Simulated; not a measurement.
# Al3Ni2: substituted relatives, part 2 of 4

What happens to the structure of Al3Ni2 under Ni → Pd; Al → B, Ni → Pt? Each swap replaces an element on all its sites; cell and atoms are relaxed again.

DFT PBEsol, scalar-relativistic, plane waves, PAW. The steps go on from the part before.

### 5 The relaxation (Al3Pd2)

Contents of input.yaml:

```yaml
crystal:
  lattice:
    - [4.2233151506, 0.0, 0.0]
    - [-2.1116575753, 3.6574982086, 0.0]
    - [0.0, 0.0, 5.1109130251]
  atoms:
    - { symbol: Al, position: [0.0, 0.0, 0.0] }
    - { symbol: Al, position: [0.3333333333, 0.6666666667, 0.6460334383] }
    - { symbol: Al, position: [0.6666666667, 0.3333333333, 0.3539665617] }
    - { symbol: Pd, position: [0.3333333333, 0.6666666667, 0.1559200655] }
    - { symbol: Pd, position: [0.6666666667, 0.3333333333, 0.8440799345] }
basis:
  ecutwfc: 420
kpoints:
  mp_grid: { grid: [12, 12, 8] }
hamiltonian:
  xc: pbesol
scf:
  occupations: { method: gaussian, width: 0.1 }
output:
  forces: true
  stress: true
  eigenvalues: true
relax:
  adjacent_minimum: "off"
  f_tol: 0.01
  max_steps: 60
  cell: { stress_tol: 0.1 }
```

Launch:

```console
> dft run input.yaml --threads 1 --pin off --max-ram 2560MiB --backend cpu --events-out ev --progress --plain --runs-dir out
```

What it wrote:

```text
Warning: RAYON_NUM_THREADS=1 ignored (pool sized by the plan → 1); use --threads N
Engine: dft, x86_64-unknown-linux-gnu
Pseudopotentials: kind: paw
Pseudopotential: Al, paw, valence charge 3, recommended cutoff 420 eV (normal), Al.paw
Pseudopotential: Pd, paw, valence charge 18, recommended cutoff 420 eV (normal), Pd.paw
Functional definition: PBEsol
  exchange = pbesol_x
  correlation = pbesol_c
Crystal: 5 atoms, lattice volume = 78.947 Å³
Basis set: ecut = 420 eV, 1511 PW (Γ), exchange–correlation on 60×60×72 points (8 copies of the dense FFT grid, shifted against one another)
Bands: 28, of which v1, the nominal top of the filled ones, is band 23 counted from 1 (22 counted from 0)
Symmetry: 12 space group operations
Space group: P-3m1 (ITA 164), of the structure as read, at distance tolerance 4.3e-5 Å
k-points: 131 of 1152
Non-local potential: Al, projectors of the file, l = 0: 2, l = 1: 2, l = 2: 1
Non-local potential: Pd, projectors of the file, l = 0: 2, l = 1: 2, l = 2: 2, l = 3: 1
PAW form: soft (Blöchl's): semilocal exchange-correlation on the pseudo side does not see the compensation charge
PAW frozen core: Al, regenerated for the run's functional, and the local potential with it (the file was generated under x = pbe(κ = 0.804, μ = 0.2195149727645171), c = pbe(β = 0.06672455060314922))
PAW frozen core: Pd, regenerated for the run's functional, and the local potential with it (the file was generated under x = pbe(κ = 0.804, μ = 0.2195149727645171), c = pbe(β = 0.06672455060314922))
PAW one-centre angular grid: Al, 110 points (default); XC on 64 Gauss nodes
PAW one-centre angular grid: Pd, 590 points (default); XC on 64 Gauss nodes
Initial density: superposition of atomic densities (neutral atoms: chi_scale 0, normalization atom), corrected by the library's trained network
Initial wavefunctions: pseudopotential atomic-orbital guess
Functional: x = pbesol(κ = 0.804, μ = 0.12345679012345678), c = pbesol(β = 0.046)
SCF iter   1: F=—  HF=-15390.884202 eV  |F-HF|=—  |Δ(HF+E_count)|=         —  Δρ=4.98e-3  dr2=1.43e-2  ethr=1.77e-3  ⟨swp⟩=6.0  Hψ=16632  notcnv=0
preconditioner: auto → Kerker (q_TF=auto, 2.484 Å⁻¹)  [metal: Δε(μ)=0.005 eV  Ē_g=7.653 eV  σ=0.100 eV  W_gap=0.03  n_scr=22 (ndim 8)  ℏωp=22.5 eV  f_vac=0.002  D(μ)=1.18/eV (n_scr^D=2)]
SCF iter   2: F=—  HF=-15390.881251 eV  |F-HF|=—  |Δ(HF+E_count)|=   2.95e-3  Δρ=1.71e-3  dr2=1.84e-3  ethr=3.17e-5  ⟨swp⟩=2.6  Hψ=7438  notcnv=0
SCF iter   3: F=—  HF=-15390.881096 eV  |F-HF|=—  |Δ(HF+E_count)|=   1.55e-4  Δρ=9.92e-4  dr2=6.37e-4  ethr=4.08e-6  ⟨swp⟩=1.0  Hψ=3530  notcnv=0
SCF iter   4: F=—  HF=-15390.881008 eV  |F-HF|=—  |Δ(HF+E_count)|=   8.75e-5  Δρ=1.88e-4  dr2=3.40e-5  ethr=1.42e-6  ⟨swp⟩=2.4  Hψ=5273  notcnv=0
SCF iter   5: F=—  HF=-15390.880971 eV  |F-HF|=—  |Δ(HF+E_count)|=   3.74e-5  Δρ=3.93e-5  dr2=2.42e-6  ethr=7.55e-8  ⟨swp⟩=2.1  Hψ=5280  notcnv=0
SCF iter   6: F=—  HF=-15390.880971 eV  |F-HF|=—  |Δ(HF+E_count)|=   3.06e-7  Δρ=1.13e-5  dr2=2.50e-7  ethr=5.38e-9  ⟨swp⟩=2.0  Hψ=5285  notcnv=0
SCF iter   7: F=-15390.880971 eV  HF=-15390.880971 eV  |F-HF|=5.11e-9  |Δ(HF+E_count)|=   3.43e-8  Δρ=3.25e-6  dr2=1.15e-8  ethr=2.22e-10  ⟨swp⟩=7.6  Hψ=15440  notcnv=0
SCF 1 converged in 7 iterations: F = -15390.880971 eV  dr2 = 1.15e-8
relax step   1: F+E_penalty+E_count = -15390.88097125 eV  Δ(F+E_penalty+E_count) = +0.000e0 eV  max|allowed force component| = 5.339e-2 eV/Å  Δτ_max = 0.0000 Å  P = -0.030 GPa  Ω = 78.947 Å³  (7 SCF iters, dr2 threshold 1.00e-7 eV, accepted)
Crystal: 5 atoms, lattice volume = 78.853 Å³
Initial density: handed on by an earlier stage of this run
Initial wavefunctions: those handed on with the density
iter 1 solved again at ethr=1.45e-6 eV; its pass at ethr=3.10e-3 eV (dr2=6.54e-4 eV) is discarded
SCF iter   1: F=—  HF=-15390.885137 eV  |F-HF|=—  |Δ(HF+E_count)|=         —  Δρ=8.69e-4  dr2=6.09e-4  ethr=1.45e-6  ⟨swp⟩=2.0  Hψ=20685  notcnv=0
preconditioner: auto → Kerker (q_TF=auto, 2.485 Å⁻¹)  [metal: Δε(μ)=0.009 eV  Ē_g=7.661 eV  σ=0.100 eV  W_gap=0.05  n_scr=22 (ndim 8)  ℏωp=22.5 eV  f_vac=0.001  D(μ)=1.23/eV (n_scr^D=2)]
SCF iter   2: F=—  HF=-15390.884999 eV  |F-HF|=—  |Δ(HF+E_count)|=   1.38e-4  Δρ=4.94e-4  dr2=1.96e-4  ethr=1.35e-6  ⟨swp⟩=1.1  Hψ=3947  notcnv=0
SCF iter   3: F=—  HF=-15390.884911 eV  |F-HF|=—  |Δ(HF+E_count)|=   8.73e-5  Δρ=1.82e-4  dr2=3.21e-5  ethr=4.35e-7  ⟨swp⟩=2.1  Hψ=5534  notcnv=0
SCF iter   4: F=—  HF=-15390.884905 eV  |F-HF|=—  |Δ(HF+E_count)|=   6.47e-6  Δρ=5.37e-5  dr2=3.56e-6  ethr=7.13e-8  ⟨swp⟩=2.3  Hψ=5891  notcnv=0
SCF iter   5: F=-15390.884904 eV  HF=-15390.884904 eV  |F-HF|=2.40e-7  |Δ(HF+E_count)|=   1.01e-6  Δρ=1.77e-5  dr2=3.56e-7  ethr=1.11e-9  ⟨swp⟩=3.2  Hψ=14261  notcnv=0
SCF 2 converged in 5 iterations: F = -15390.884904 eV  dr2 = 3.56e-7
relax step   2: F+E_penalty+E_count = -15390.88490360 eV  Δ(F+E_penalty+E_count) = -3.932e-3 eV  max|allowed force component| = 2.102e-2 eV/Å  Δτ_max = 0.0056 Å  P = +0.054 GPa  Ω = 78.853 Å³  energy of the carried Pulay correction = +2.899e-5 eV  (5 SCF iters, dr2 threshold 5.00e-7 eV, accepted)
Crystal: 5 atoms, lattice volume = 78.884 Å³
Basis set: ecut = 420 eV, 1535 PW (Γ), exchange–correlation on 60×60×72 points (8 copies of the dense FFT grid, shifted against one another)
iter 1 solved again at ethr=3.58e-7 eV; its pass at ethr=3.10e-3 eV (dr2=1.61e-4 eV) is discarded
SCF iter   1: F=—  HF=-15390.885148 eV  |F-HF|=—  |Δ(HF+E_count)|=         —  Δρ=4.48e-4  dr2=1.78e-4  ethr=3.58e-7  ⟨swp⟩=2.0  Hψ=17759  notcnv=0
preconditioner: auto → Kerker (q_TF=auto, 2.485 Å⁻¹)  [metal: Δε(μ)=0.006 eV  Ē_g=7.661 eV  σ=0.100 eV  W_gap=0.04  n_scr=22 (ndim 8)  ℏωp=22.5 eV  f_vac=0.001  D(μ)=1.23/eV (n_scr^D=2)]
SCF iter   2: F=—  HF=-15390.885114 eV  |F-HF|=—  |Δ(HF+E_count)|=   3.44e-5  Δρ=2.45e-4  dr2=4.98e-5  ethr=3.58e-7  ⟨swp⟩=2.0  Hψ=5286  notcnv=0
SCF iter   3: F=—  HF=-15390.885071 eV  |F-HF|=—  |Δ(HF+E_count)|=   4.32e-5  Δρ=9.16e-5  dr2=6.79e-6  ethr=1.11e-7  ⟨swp⟩=2.0  Hψ=5342  notcnv=0
SCF iter   4: F=—  HF=-15390.885069 eV  |F-HF|=—  |Δ(HF+E_count)|=   1.29e-6  Δρ=2.07e-5  dr2=3.78e-7  ethr=1.51e-8  ⟨swp⟩=2.4  Hψ=6057  notcnv=0
SCF iter   5: F=-15390.885069 eV  HF=-15390.885069 eV  |F-HF|=1.15e-8  |Δ(HF+E_count)|=   6.61e-8  Δρ=4.85e-6  dr2=3.29e-8  ethr=3.05e-10  ⟨swp⟩=4.2  Hψ=12451  notcnv=0
SCF 3 converged in 5 iterations: F = -15390.885069 eV  dr2 = 3.29e-8
relax step   3: F+E_penalty+E_count = -15390.88506919 eV  Δ(F+E_penalty+E_count) = -1.656e-4 eV  max|allowed force component| = 2.839e-3 eV/Å  Δτ_max = 0.0026 Å  P = -0.010 GPa  Ω = 78.884 Å³  energy of the carried Pulay correction = +1.952e-5 eV  (5 SCF iters, dr2 threshold 1.37e-7 eV, accepted)
Initial wavefunctions: pseudopotential atomic-orbital guess (no wavefunctions were taken with the density)
iter 1 solved again at ethr=2.80e-8 eV; its pass at ethr=3.10e-3 eV (dr2=1.26e-5 eV) is discarded
SCF iter   1: F=—  HF=-15390.885084 eV  |F-HF|=—  |Δ(HF+E_count)|=         —  Δρ=8.77e-5  dr2=1.67e-7  ethr=2.80e-8  ⟨swp⟩=3.6  Hψ=26851  notcnv=0
preconditioner: auto → Kerker (q_TF=auto, 2.485 Å⁻¹)  [metal: Δε(μ)=0.007 eV  Ē_g=7.660 eV  σ=0.100 eV  W_gap=0.04  n_scr=22 (ndim 8)  ℏωp=22.5 eV  f_vac=0.001  D(μ)=1.23/eV (n_scr^D=2)]
SCF iter   2: F=—  HF=-15390.885063 eV  |F-HF|=—  |Δ(HF+E_count)|=   2.13e-5  Δρ=4.45e-5  dr2=5.16e-8  ethr=3.72e-10  ⟨swp⟩=2.0  Hψ=5506  notcnv=0
SCF iter   3: F=—  HF=-15390.885064 eV  |F-HF|=—  |Δ(HF+E_count)|=   1.28e-6  Δρ=1.38e-6  dr2=3.18e-9  ethr=1.15e-10  ⟨swp⟩=1.0  Hψ=3668  notcnv=0
SCF iter   4: F=—  HF=-15390.885064 eV  |F-HF|=—  |Δ(HF+E_count)|=  3.42e-10  Δρ=7.46e-7  dr2=6.74e-10  ethr=7.07e-12  ⟨swp⟩=1.2  Hψ=3739  notcnv=0
SCF iter   5: F=—  HF=-15390.885064 eV  |F-HF|=—  |Δ(HF+E_count)|=  7.64e-11  Δρ=4.63e-7  dr2=2.10e-10  ethr=1.00e-12  ⟨swp⟩=4.9  Hψ=13369  notcnv=0
SCF iter   6: F=-15390.885064 eV  HF=-15390.885064 eV  |F-HF|=5.46e-12  |Δ(HF+E_count)|=  3.09e-11  Δρ=1.69e-7  dr2=2.67e-11  ethr=1.00e-12  ⟨swp⟩=4.0  Hψ=11663  notcnv=0
SCF 4 converged in 6 iterations: F = -15390.885064 eV  dr2 = 2.67e-11
relax step   4: F+E_penalty+E_count = -15390.88506395 eV  Δ(F+E_penalty+E_count) = +5.238e-6 eV  max|allowed force component| = 2.899e-3 eV/Å  Δτ_max = 0.0000 Å  P = -0.010 GPa  Ω = 78.884 Å³  stress off target by 1.70e-2 GPa  SCF on the basis re-selected at this cell (its energy is not comparable with the rows above)  (6 SCF iters)
basis re-selected at this cell: Δ(F+E_penalty+E_count) = +5.238e-6 eV, ΔP = +0.000 GPa vs the last step (what re-selecting the basis moved, of the pressure what is left beyond the Pulay correction that the steps carried, after the strain that the cell walked since its last selection, with what the two solves' SCF thresholds leave and, on support functions, any second-order correction that the steps lacked; it is no measure of the basis error at this ecutwfc). This SCF's stress stands 1.70e-2 GPa from its target on what of the cell is left free (relax.cell.stress_tol is 1.00e-1 GPa) and its largest allowed force component is 2.90e-3 eV/Å (relax.f_tol is 1.00e-2 eV/Å): within both
SCF converged after 6 iterations
Free energy (F): -15390.885064 eV
Harris-Foulkes:  -15390.885064 eV  (|F-HF|=5.46e-12)
Internal energy: -15390.878911 eV  (E = F + TS)
E sigma→0 (E₀):  -15390.881987 eV
Entropy (-TS):   -0.006153 eV (-1.231 meV/atom)
Fermi energy:    12.501196 eV
--- Per-component energies (eV) ---
  E_band       = -516.371247
  E_kinetic    = 1101.453892
  E_local      = -6005.282448  (includes V_loc(G=0)·N_el)
  E_nonlocal   = 464.151879
  E_hartree    = 2553.883691
  E_xc         = -457.613465
  E_vxc        = -515.290289  (∫ρ·V_xc dr)
  E_paw        = -8732.832096  (= ΣΔE_a)
  E_vpaw       = -669.172017  (= ΣTr[D̂ρ^β])
  E_aug_tail   = 0.000405  (compensation charges beyond the density's cutoff)
  E_ewald      = -4315.303235
  E_core_change = 0.662465  (= ΣΔE_core)
  E_smearing   = -0.006153  (= −TS)
  E_closure    = 0.000000  (closes the sum)
  Σ components = -15390.885064   (vs F -15390.885064, Δ=0.00e0)
--- Forces (eV/Å), atoms counted from 1 ---
  atom   1  Al     0.00000000     0.00000000     0.00000000
  atom   2  Al     0.00000000     0.00000000     0.00071822
  atom   3  Al    -0.00000000    -0.00000000    -0.00071822
  atom   4  Pd    -0.00000000    -0.00000000     0.00289914
  atom   5  Pd    -0.00000000     0.00000000    -0.00289914
  max |Σ_I F_I| component: 4.63e-18 eV/Å
--- Stress (GPa, compression-positive) ---
       -0.016966      -0.000000       0.000000
       -0.000000      -0.016966      -0.000000
        0.000000      -0.000000       0.004219
  P = ⅓ Tr σ = -0.0099 GPa (-0.099 kbar)
--- Band table (eV; the first three rows and the last of 131) ---
  k-point 0: bands = ["-72.8652", "-72.8521", "-38.6485", "-38.6339", "-38.6339", "-38.6037", "-38.5806", "-38.5806", "2.3910", "6.0139", "6.9778", "7.0411", "7.0411", "7.6333", "7.6333", "8.7271", "8.7271", "9.5673", "9.5673", "10.4068", "10.4768", "13.8987", "13.8987", "15.7997", "16.0724", "16.0724", "16.7965", "18.2836"]
  k-point 1: bands = ["-72.8652", "-72.8521", "-38.6484", "-38.6339", "-38.6339", "-38.6039", "-38.5806", "-38.5806", "2.4805", "5.8380", "6.9523", "7.0187", "7.0187", "7.6214", "7.6214", "8.7714", "8.7714", "9.5690", "9.5690", "9.6350", "11.6224", "13.9939", "13.9939", "15.7051", "16.0836", "16.0836", "16.7496", "18.0097"]
  k-point 2: bands = ["-72.8651", "-72.8521", "-38.6483", "-38.6339", "-38.6339", "-38.6042", "-38.5806", "-38.5806", "2.7413", "5.3329", "6.9455", "6.9695", "6.9695", "7.5884", "7.5884", "8.8923", "8.8923", "9.2034", "9.5570", "9.5570", "13.0557", "14.2728", "14.2728", "15.4677", "16.0970", "16.0970", "16.6674", "17.4670"]
  k-point 130: bands = ["-72.8586", "-72.8586", "-38.6517", "-38.6517", "-38.6439", "-38.5829", "-38.5829", "-38.5729", "5.8860", "6.4900", "6.4900", "6.8458", "6.8458", "7.3927", "8.0389", "8.1134", "8.1134", "8.9025", "9.4841", "9.4841", "10.0306", "10.2950", "10.2950", "12.2418", "17.4686", "18.7564", "18.7564", "19.7733"]
--- Relaxed structure (3 steps of the walk, 3 accepted, 1 SCFs on fresh bases) ---
  F+E_penalty+E_count = -15390.88506395 eV   max|allowed force component| = 2.899e-3 eV/Å   (the final SCF, on the basis selected at the relaxed cell)
  cell:  # Å, volume = 78.8840 Å³
    - [4.207296319564202, 0.0, 9.473578001721906e-19]
    - [-2.103648159782101, 3.6436254939913706, -4.736789000860935e-19]
    - [1.1464603392543617e-18, -6.1187448088684536e-34, 5.145788067205505]
  atoms:
    - { symbol: Al, position: [-8.272981287679688e-35, -6.801533096170419e-36, -1.697077867944021e-20] }
    - { symbol: Al, position: [0.33333333333333337, 0.6666666666666667, 0.6453539558108605] }
    - { symbol: Al, position: [0.6666666666666667, 0.33333333333333337, 0.35464604418913936] }
    - { symbol: Pd, position: [0.33333333333333337, 0.6666666666666667, 0.15568440440483572] }
    - { symbol: Pd, position: [0.6666666666666667, 0.33333333333333337, 0.8443155955951642] }
```

It took 57 s on 1 thread of Oxide Virtual Turin-like (Zen 5), shared host; peak memory 0.55 GiB.

Relaxation path:

| step | E - E(step 1) (eV/cell) | largest force component (eV/Å) | pressure (GPa) | volume (Å³) |
| --- | --- | --- | --- | --- |
| 1 | 0.0000 | 0.0534 | -0.03 | 78.95 |
| 2 | -0.0039 | 0.0210 | 0.05 | 78.85 |
| 3 | -0.0041 | 0.0028 | -0.01 | 78.88 |
| 4 | -0.0041 | 0.0029 | -0.01 | 78.88 |

Step 1 is the start. Step 4 repeats the geometry before it on a plane-wave basis chosen anew for that cell, so its energy need not be comparable with the rows above.

|  | before | after | change |
| --- | --- | --- | --- |
| a (Å) | 4.223 | 4.207 | -0.4 % |
| b (Å) | 4.223 | 4.207 | -0.4 % |
| c (Å) | 5.111 | 5.146 | +0.7 % |
| volume (Å³/atom) | 15.79 | 15.78 | -0.1 % |
| shortest distance (Å) | 2.505 | 2.520 | +0.6 % |
| space group (0.01 Å) | P-3m1 | P-3m1 | same |

Forces and stress were held to the start's 12 operations: a distortion of lower symmetry was not tested.

### 6 Al → B, Ni → Pt: the starting cell

B3Pt2 starts from the relaxed positions of Al3Ni2, with all lengths scaled by 0.904, a guess from tabulated radii.

### 7 A first look at the start (B3Pt2)

Contents of input.yaml:

```yaml
crystal:
  lattice:
    - [3.6198806034, 0.0, 0.0]
    - [-1.8099403017, 3.1349085612, 0.0]
    - [0.0, 0.0, 4.3942213511]
  atoms:
    - { symbol: B, position: [0.0, 0.0, 0.0] }
    - { symbol: B, position: [0.3333333333, 0.6666666667, 0.6477829058] }
    - { symbol: B, position: [0.6666666667, 0.3333333333, 0.3522170942] }
    - { symbol: Pt, position: [0.3333333333, 0.6666666667, 0.1455709069] }
    - { symbol: Pt, position: [0.6666666667, 0.3333333333, 0.8544290931] }
basis:
  ecutwfc: 420
kpoints:
  mp_grid: { grid: [6, 6, 4] }
hamiltonian:
  xc: pbesol
scf:
  occupations: { method: gaussian, width: 0.1 }
output:
  forces: true
  stress: true
  eigenvalues: true
```

Launch:

```console
> dft run input.yaml --threads 1 --pin off --max-ram 2560MiB --backend cpu --events-out ev --progress --plain --runs-dir out
```

What it wrote, cut to the lines that bear on the results:

```text
Warning: RAYON_NUM_THREADS=1 ignored (pool sized by the plan → 1); use --threads N
[...]
[... 1 set-up line as earlier in the session ...]
Pseudopotential: B, paw, valence charge 3, recommended cutoff 420 eV (normal), B.paw
Pseudopotential: Pt, paw, valence charge 18, recommended cutoff 420 eV (normal), Pt.paw
[... 1 set-up line as earlier in the session ...]
[...]
Crystal: 5 atoms, lattice volume = 49.866 Å³
[...]
  atom   2  B      0.00000000     0.00000000    -1.65280391
  atom   3  B      0.00000000    -0.00000000     1.65280391
  atom   4  Pt    -0.00000000    -0.00000000     7.18541524
  atom   5  Pt     0.00000000     0.00000000    -7.18541524
[...]
--- Stress (GPa, compression-positive) ---
       46.796055       0.000000       0.000000
        0.000000      46.796055       0.000000
        0.000000       0.000000      37.873170
  P = ⅓ Tr σ = 43.8218 GPa (438.218 kbar)
--- Band table (eV; the first three rows and the last of 24) ---
[... band rows left out ...]
[...]
```

Run time: 1.9 s. Hardware: 1 thread of Oxide Virtual Turin-like (Zen 5), shared host; peak memory 0.37 GiB.

The probe gives pressure 43.8 GPa, largest force 7.19 eV/Å, gap on this mesh none (metal). With stress or forces this large, a rough relaxation on a coarse mesh goes ahead of the careful one.

(Part 2 of 4 ends here.)
